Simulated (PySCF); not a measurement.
# Pb²⁺: the SCF solver's settings

Do solver options change the result for Pb²⁺, or only the number of cycles?

Computed with PySCF 2.14.0. Level: method and basis as typed in the scripts.

5 further runs of the same task are left out: 3 for a known fault of the program, 2 that didn't finish.

**1. The atom**

Pb²⁺: 1 atom, charge 2, spin multiplicity 1.

**2. Base script**

input.py reads:

```python
from pyscf import gto, dft, tdscf

mol = gto.M(
    atom='Pb 0 0 0',
    basis='def2-svpd',
    ecp={'Pb': 'def2-svpd'},
    charge=2,
    spin=0,
    verbose=4,
)
mf = dft.RKS(mol, xc='lda,vwn')
mf.kernel()
td = tdscf.TDA(mf)
td.nstates = 4
td.kernel()
td.analyze(verbose=3)
mf.dip_moment()
print('orbital energies (hartree):', mf.mo_energy[..., max(0, mol.nelec[1]-3):mol.nelec[0]+3].round(4))
```

On the command line:

```
OMP_NUM_THREADS=1 python input.py
```

Its log is not repeated here.

It gives: E(SCF) = -191.788710 Eh, 6 cycles, excitations 12.75, 12.75, 12.75, 19.01 eV.

**3. DIIS space 12**

Run 1 changes DIIS space: default → 12.

Changes to input.py since step 2:

```diff
@@ -11,2 +11,3 @@
 mf = dft.RKS(mol, xc='lda,vwn')
+mf.diis_space = 12
 mf.kernel()
```

On the command line:

```
OMP_NUM_THREADS=1 python input.py
```

Log, shortened:

```text
[lines on the frontier levels of each cycle are left out]
PySCF version 2.14.0

[INPUT] verbose = 4
[INPUT] num. atoms = 1
[INPUT] num. electrons = 20
[INPUT] charge = 2
[INPUT] spin (= nelec alpha-beta = 2S) = 0
[INPUT] symmetry False subgroup None
[INPUT] Mole.unit = angstrom
[INPUT] Symbol           X                Y                Z      unit          X                Y                Z       unit  Magmom
[INPUT]  1 Pb     0.000000000000   0.000000000000   0.000000000000 AA    0.000000000000   0.000000000000   0.000000000000 Bohr   0.0

nuclear repulsion = 0
number of shells = 12
number of NR pGTOs = 67
number of NR cGTOs = 32
basis = def2-svpd
ecp = {'Pb': 'def2-svpd'}

******** <class 'pyscf.dft.rks.RKS'> ********
method = RKS
initial guess = minao
damping factor = 0
level_shift factor = 0
DIIS = <class 'pyscf.scf.diis.CDIIS'>
diis_start_cycle = 1
diis_space = 12
diis_damp = 0
SCF conv_tol = 1e-09
SCF conv_tol_grad = None
SCF max_cycles = 50
direct_scf = True
direct_scf_tol = 1e-13
XC library pyscf.dft.libxc version 7.0.0
    S. Lehtola, C. Steigemann, M. J.T. Oliveira, and M. A.L. Marques.,  SoftwareX 7, 1–5 (2018)
XC functionals = lda,vwn
    P. A. M. Dirac.,  Math. Proc. Cambridge Philos. Soc. 26, 376 (1930)
    F. Bloch.,  Z. Phys. 57, 545 (1929)
    S. H. Vosko, L. Wilk, and M. Nusair.,  Can. J. Phys. 58, 1200 (1980)
radial grids:
    Treutler-Ahlrichs [JCP 102, 346 (1995); DOI:10.1063/1.469408] (M4) radial grids

becke partition: Becke, JCP 88, 2547 (1988); DOI:10.1063/1.454033
pruning grids: <function nwchem_prune>
grids dens level: 3
symmetrized grids: False
atomic radii adjust function: <function treutler_atomic_radii_adjust>
small_rho_cutoff = 0
Set gradient conv threshold to 3.16228e-05
Initial guess from minao.
tot grids = 23232
init E= -168.959707021055
cycle= 1 E= -191.482931504193  delta_E= -22.5  |g|= 1.44  |ddm|= 13.3
cycle= 2 E= -191.697783009436  delta_E= -0.215  |g|= 0.73  |ddm|= 4.19
cycle= 3 E= -191.788095910148  delta_E= -0.0903  |g|= 0.053  |ddm|= 1.25
cycle= 4 E= -191.788709771784  delta_E= -0.000614  |g|= 0.000834  |ddm|= 0.139
cycle= 5 E= -191.78870988566  delta_E= -1.14e-07  |g|= 1.05e-05  |ddm|= 0.00069
cycle= 6 E= -191.788709885688  delta_E= -2.79e-11  |g|= 9.37e-08  |ddm|= 5.62e-05
Extra cycle  E= -191.788709885688  delta_E= 3.13e-13  |g|= 2.42e-08  |ddm|= 5.59e-07
converged SCF energy = -191.788709885688

******** <class 'pyscf.tdscf.rks.TDA'> for <class 'pyscf.dft.rks.RKS'> ********
nstates = 4 singlet
deg_eia_thresh = 1.000e-03
wfnsym = None
conv_tol = 1e-05
eigh lindep = 1e-12
eigh level_shift = 0
eigh max_cycle = 100

Excitation energies (eV)
[12.74975978 12.74975978 12.74975978 19.01032908]

** Singlet excitation energies and oscillator strengths **
Excited State   1:     12.74976 eV     97.24 nm  f=0.8022
Excited State   2:     12.74976 eV     97.24 nm  f=0.8022
Excited State   3:     12.74976 eV     97.24 nm  f=0.8022
Excited State   4:     19.01033 eV     65.22 nm  f=0.0000

WARN: System has nonzero charge 2; the dipole moment is origin-dependent.
Location of origin: [0. 0. 0.]

Dipole moment(X, Y, Z, Debye): -0.00000, -0.00000,  0.00000
orbital energies (hartree): [-1.3891 -1.3891 -1.0221 -0.6427 -0.6427 -0.6427]
```

Wall time 0.85 s (1 thread of Intel Xeon 6975P-C, shared host).

Result: E(SCF) = -191.788710 Eh (no change), 6 cycles, excitations 12.75, 12.75, 12.75, 19.01 eV.

The absorption lines that the run found.

| excitation energy (eV) | relative intensity |
| --- | --- |
| 12.75 | 100 |

**4. Point-group symmetry on**

Run 2 changes point-group symmetry: off → on.

Changes to input.py since step 2:

```diff
@@ -8,2 +8,3 @@
     spin=0,
+    symmetry=True,
     verbose=4,
```

On the command line:

```
OMP_NUM_THREADS=1 python input.py
```

Log:

```text
PySCF version 2.14.0

[INPUT] verbose = 4
[INPUT] num. atoms = 1
[INPUT] num. electrons = 20
[INPUT] charge = 2
[INPUT] spin (= nelec alpha-beta = 2S) = 0
[INPUT] symmetry True subgroup None
[INPUT] Mole.unit = angstrom
[INPUT] Symbol           X                Y                Z      unit          X                Y                Z       unit  Magmom
[INPUT]  1 Pb     0.000000000000   0.000000000000   0.000000000000 AA    0.000000000000   0.000000000000   0.000000000000 Bohr   0.0

nuclear repulsion = 0
point group symmetry = SO3
symmetry origin: [0. 0. 0.]
symmetry axis x: [1. 0. 0.]
symmetry axis y: [0. 1. 0.]
symmetry axis z: [0. 0. 1.]
num. orbitals of irrep s+0 = 5
num. orbitals of irrep p-1 = 4
num. orbitals of irrep p+0 = 4
num. orbitals of irrep p+1 = 4
num. orbitals of irrep d-2 = 3
num. orbitals of irrep d-1 = 3
num. orbitals of irrep d+0 = 3
num. orbitals of irrep d+1 = 3
num. orbitals of irrep d+2 = 3
number of shells = 12
number of NR pGTOs = 67
number of NR cGTOs = 32
basis = def2-svpd
ecp = {'Pb': 'def2-svpd'}

******** <class 'pyscf.dft.rks_symm.SymAdaptedRKS'> ********
method = SymAdaptedRKS
initial guess = minao
damping factor = 0
level_shift factor = 0
DIIS = <class 'pyscf.scf.diis.CDIIS'>
diis_start_cycle = 1
diis_space = 8
diis_damp = 0
SCF conv_tol = 1e-09
SCF conv_tol_grad = None
SCF max_cycles = 50
direct_scf = True
direct_scf_tol = 1e-13
XC library pyscf.dft.libxc version 7.0.0
    S. Lehtola, C. Steigemann, M. J.T. Oliveira, and M. A.L. Marques.,  SoftwareX 7, 1–5 (2018)
XC functionals = lda,vwn
    P. A. M. Dirac.,  Math. Proc. Cambridge Philos. Soc. 26, 376 (1930)
    F. Bloch.,  Z. Phys. 57, 545 (1929)
    S. H. Vosko, L. Wilk, and M. Nusair.,  Can. J. Phys. 58, 1200 (1980)
radial grids:
    Treutler-Ahlrichs [JCP 102, 346 (1995); DOI:10.1063/1.469408] (M4) radial grids

becke partition: Becke, JCP 88, 2547 (1988); DOI:10.1063/1.454033
pruning grids: <function nwchem_prune>
grids dens level: 3
symmetrized grids: True
atomic radii adjust function: <function treutler_atomic_radii_adjust>
small_rho_cutoff = 0
Freeze 0 electrons in irreps []
    20 free electrons in irreps s+0 p-1 p+0 p+1 d-2 d-1 d+0 d+1 d+2
Set gradient conv threshold to 3.16228e-05
Initial guess from minao.
tot grids = 23232
init E= -168.959707021055
HOMO (s+0) = -1.19414300730239  LUMO (p+1) = -0.715049012306071  gap/eV = 13.03681
cycle= 1 E= -191.482931504193  delta_E= -22.5  |g|= 1.44  |ddm|= 13.3
HOMO (s+0) = -0.922585012075442  LUMO (p+0) = -0.574742832450553  gap/eV = 9.46527
cycle= 2 E= -191.697783009436  delta_E= -0.215  |g|= 0.73  |ddm|= 4.19
HOMO (s+0) = -1.0347881417406  LUMO (p-1) = -0.650670519012843  gap/eV = 10.45237
cycle= 3 E= -191.788095910148  delta_E= -0.0903  |g|= 0.053  |ddm|= 1.25
HOMO (s+0) = -1.02175300229727  LUMO (p-1) = -0.642357046371044  gap/eV = 10.32389
cycle= 4 E= -191.788709771784  delta_E= -0.000614  |g|= 0.000834  |ddm|= 0.139
HOMO (s+0) = -1.0221112548857  LUMO (p+0) = -0.642726572427652  gap/eV = 10.32358
cycle= 5 E= -191.78870988566  delta_E= -1.14e-07  |g|= 1.05e-05  |ddm|= 0.00069
HOMO (s+0) = -1.02211962606443  LUMO (p+0) = -0.642732576135032  gap/eV = 10.32365
cycle= 6 E= -191.788709885688  delta_E= -2.79e-11  |g|= 9.37e-08  |ddm|= 5.62e-05
HOMO (s+0) = -1.02211959734765  LUMO (p+0) = -0.642732571871939  gap/eV = 10.32365
Extra cycle  E= -191.788709885688  delta_E= 2.84e-13  |g|= 2.42e-08  |ddm|= 5.59e-07
converged SCF energy = -191.788709885688

******** <class 'pyscf.tdscf.rks.TDA'> for <class 'pyscf.dft.rks_symm.SymAdaptedRKS'> ********
nstates = 4 singlet
deg_eia_thresh = 1.000e-03
wfnsym = None
conv_tol = 1e-05
eigh lindep = 1e-12
eigh level_shift = 0
eigh max_cycle = 100

Excitation energies (eV)
[12.74975978 12.74975978 12.74975978 19.01032908]

** Singlet excitation energies and oscillator strengths **
Excited State   1:  p+0     12.74976 eV     97.24 nm  f=0.8022
Excited State   2:  p-1     12.74976 eV     97.24 nm  f=0.8022
Excited State   3:  p+1     12.74976 eV     97.24 nm  f=0.8022
Excited State   4:  s+0     19.01033 eV     65.22 nm  f=0.0000

WARN: System has nonzero charge 2; the dipole moment is origin-dependent.
Location of origin: [0. 0. 0.]

Dipole moment(X, Y, Z, Debye):  0.00000,  0.00000,  0.00000
orbital energies (hartree): [-1.3891 -1.3891 -1.0221 -0.6427 -0.6427 -0.6427]
```

Wall time 0.86 s (1 thread of Intel Xeon 6975P-C, shared host).

This run: E(SCF) = -191.788710 Eh (no change), 6 cycles, excitations 12.75, 12.75, 12.75, 19.01 eV.

The absorption lines that the run found.

| excitation energy (eV) | relative intensity |
| --- | --- |
| 12.75 | 100 |

**5. Level shift -0.2 hartree**

Run 3 changes level shift: none → -0.2 hartree.

Changes to input.py since step 2:

```diff
@@ -11,2 +11,3 @@
 mf = dft.RKS(mol, xc='lda,vwn')
+mf.level_shift = -0.2
 mf.kernel()
```

On the command line:

```
OMP_NUM_THREADS=1 python input.py
```

Log:

```text
PySCF version 2.14.0

[INPUT] verbose = 4
[INPUT] num. atoms = 1
[INPUT] num. electrons = 20
[INPUT] charge = 2
[INPUT] spin (= nelec alpha-beta = 2S) = 0
[INPUT] symmetry False subgroup None
[INPUT] Mole.unit = angstrom
[INPUT] Symbol           X                Y                Z      unit          X                Y                Z       unit  Magmom
[INPUT]  1 Pb     0.000000000000   0.000000000000   0.000000000000 AA    0.000000000000   0.000000000000   0.000000000000 Bohr   0.0

nuclear repulsion = 0
number of shells = 12
number of NR pGTOs = 67
number of NR cGTOs = 32
basis = def2-svpd
ecp = {'Pb': 'def2-svpd'}

******** <class 'pyscf.dft.rks.RKS'> ********
method = RKS
initial guess = minao
damping factor = 0
level_shift factor = -0.2
DIIS = <class 'pyscf.scf.diis.CDIIS'>
diis_start_cycle = 1
diis_space = 8
diis_damp = 0
SCF conv_tol = 1e-09
SCF conv_tol_grad = None
SCF max_cycles = 50
direct_scf = True
direct_scf_tol = 1e-13
XC library pyscf.dft.libxc version 7.0.0
    S. Lehtola, C. Steigemann, M. J.T. Oliveira, and M. A.L. Marques.,  SoftwareX 7, 1–5 (2018)
XC functionals = lda,vwn
    P. A. M. Dirac.,  Math. Proc. Cambridge Philos. Soc. 26, 376 (1930)
    F. Bloch.,  Z. Phys. 57, 545 (1929)
    S. H. Vosko, L. Wilk, and M. Nusair.,  Can. J. Phys. 58, 1200 (1980)
radial grids:
    Treutler-Ahlrichs [JCP 102, 346 (1995); DOI:10.1063/1.469408] (M4) radial grids

becke partition: Becke, JCP 88, 2547 (1988); DOI:10.1063/1.454033
pruning grids: <function nwchem_prune>
grids dens level: 3
symmetrized grids: False
atomic radii adjust function: <function treutler_atomic_radii_adjust>
small_rho_cutoff = 0
Set gradient conv threshold to 3.16228e-05
Initial guess from minao.
tot grids = 23232
init E= -168.959707021055
  HOMO = -1.2145000307441  LUMO = -0.859774526584634  gap/eV = 9.65257
cycle= 1 E= -191.37289580478  delta_E= -22.4  |g|= 1.68  |ddm|= 13.8
  HOMO = -0.923460218862354  LUMO = -0.76113558678041  gap/eV = 4.41708
cycle= 2 E= -191.440685577697  delta_E= -0.0678  |g|= 1.36  |ddm|= 6.62
  HOMO = -1.06236051745269  LUMO = -0.863345319068602  gap/eV = 5.41548
cycle= 3 E= -191.755991888286  delta_E= -0.315  |g|= 0.335  |ddm|= 3.49
  HOMO = -1.02188535030211  LUMO = -0.839973213603253  gap/eV = 4.95008
cycle= 4 E= -191.786505521048  delta_E= -0.0305  |g|= 0.081  |ddm|= 1.52
  HOMO = -1.02302898344101  LUMO = -0.84304166579065  gap/eV = 4.89770
cycle= 5 E= -191.788466970306  delta_E= -0.00196  |g|= 0.0227  |ddm|= 0.438
  HOMO = -1.02222275992017  LUMO = -0.842755412177307  gap/eV = 4.88356
cycle= 6 E= -191.788678922904  delta_E= -0.000212  |g|= 0.00742  |ddm|= 0.162
  HOMO = -1.0221340583811  LUMO = -0.842739416827255  gap/eV = 4.88158
cycle= 7 E= -191.788705135972  delta_E= -2.62e-05  |g|= 0.00278  |ddm|= 0.0572
  HOMO = -1.02212409053987  LUMO = -0.842735346132422  gap/eV = 4.88142
cycle= 8 E= -191.788709133248  delta_E= -4e-06  |g|= 0.00108  |ddm|= 0.0217
  HOMO = -1.02212041163683  LUMO = -0.842733055902485  gap/eV = 4.88138
cycle= 9 E= -191.788709763071  delta_E= -6.3e-07  |g|= 0.00043  |ddm|= 0.0084
  HOMO = -1.02211989317618  LUMO = -0.842732747687299  gap/eV = 4.88137
cycle= 10 E= -191.788709865678  delta_E= -1.03e-07  |g|= 0.000173  |ddm|= 0.00332
  HOMO = -1.02211968086068  LUMO = -0.842732628864645  gap/eV = 4.88137
cycle= 11 E= -191.788709882394  delta_E= -1.67e-08  |g|= 6.99e-05  |ddm|= 0.00132
  HOMO = -1.02211960684422  LUMO = -0.842732579246156  gap/eV = 4.88137
cycle= 12 E= -191.788709885146  delta_E= -2.75e-09  |g|= 2.83e-05  |ddm|= 0.000532
  HOMO = -1.02211960707955  LUMO = -0.842732579579552  gap/eV = 4.88137
cycle= 13 E= -191.788709885598  delta_E= -4.53e-10  |g|= 1.15e-05  |ddm|= 0.000214
  HOMO = -1.02211817913909  LUMO = -0.64273138195529  gap/eV = 10.32364
Extra cycle  E= -191.788709885685  delta_E= -8.69e-11  |g|= 3.24e-06  |ddm|= 6.63e-05
converged SCF energy = -191.788709885685

******** <class 'pyscf.tdscf.rks.TDA'> for <class 'pyscf.dft.rks.RKS'> ********
nstates = 4 singlet
deg_eia_thresh = 1.000e-03
wfnsym = None
conv_tol = 1e-05
eigh lindep = 1e-12
eigh level_shift = 0
eigh max_cycle = 100

Excitation energies (eV)
[12.74975328 12.74975328 12.74975328 19.01033018]

** Singlet excitation energies and oscillator strengths **
Excited State   1:     12.74975 eV     97.24 nm  f=0.8022
Excited State   2:     12.74975 eV     97.24 nm  f=0.8022
Excited State   3:     12.74975 eV     97.24 nm  f=0.8022
Excited State   4:     19.01033 eV     65.22 nm  f=0.0000

WARN: System has nonzero charge 2; the dipole moment is origin-dependent.
Location of origin: [0. 0. 0.]

Dipole moment(X, Y, Z, Debye): -0.00000,  0.00000, -0.00000
orbital energies (hartree): [-1.3891 -1.3891 -1.0221 -0.6427 -0.6427 -0.6427]
```

Run time: 1 s. Hardware: 1 thread of Intel Xeon 6975P-C, shared host.

Outcome: E(SCF) = -191.788710 Eh (no change), 13 cycles, excitations 12.75, 12.75, 12.75, 19.01 eV.

The absorption lines that the run found.

```csv
excitation energy (eV),relative intensity
12.75,100
```

**6. All runs together**

| run | E(SCF) (hartree) | from base (eV) | cycles | gap (eV) | after the SCF |
| --- | --- | --- | --- | --- | --- |
| base | -191.788710 | 0 | 6 | 10.32 | lowest root found 12.75 eV |
| DIIS space 12 | -191.788710 | 0.0000 | 6 | 10.32 | lowest root found 12.75 eV |
| point-group symmetry on | -191.788710 | 0.0000 | 6 | 10.32 | lowest root found 12.75 eV |
| level shift -0.2 hartree | -191.788710 | 0.0000 | 13 | 10.32 | lowest root found 12.75 eV |

Wall time on 1 thread of Intel Xeon 6975P-C, shared host, start-up included: base 0.84 s; DIIS space 12 0.85 s; point-group symmetry on 0.86 s; level shift -0.2 hartree 1 s.

Distance from each run's final energy (log10 hartree) by cycle:

| run | cycle 1 | cycle 2 | cycle 3 | cycle 5 | cycle 8 | cycle 12 |
| --- | --- | --- | --- | --- | --- | --- |
| base | -0.5 | -1.0 | -3.2 | -10.6 | done | done |
| DIIS space 12 | -0.5 | -1.0 | -3.2 | -10.6 | done | done |
| point-group symmetry on | -0.5 | -1.0 | -3.2 | -10.6 | done | done |
| level shift -0.2 hartree | -0.4 | -0.5 | -1.5 | -3.6 | -6.1 | -9.3 |

The SCF energy stays the same, to the digits that matter, with DIIS space 12 or point-group symmetry on or level shift -0.2 hartree. The base needs 6 cycles and the run with level shift -0.2 hartree needs 13. The cycles with DIIS space 12 repeat those of the base digit for digit, so the setting never acted.
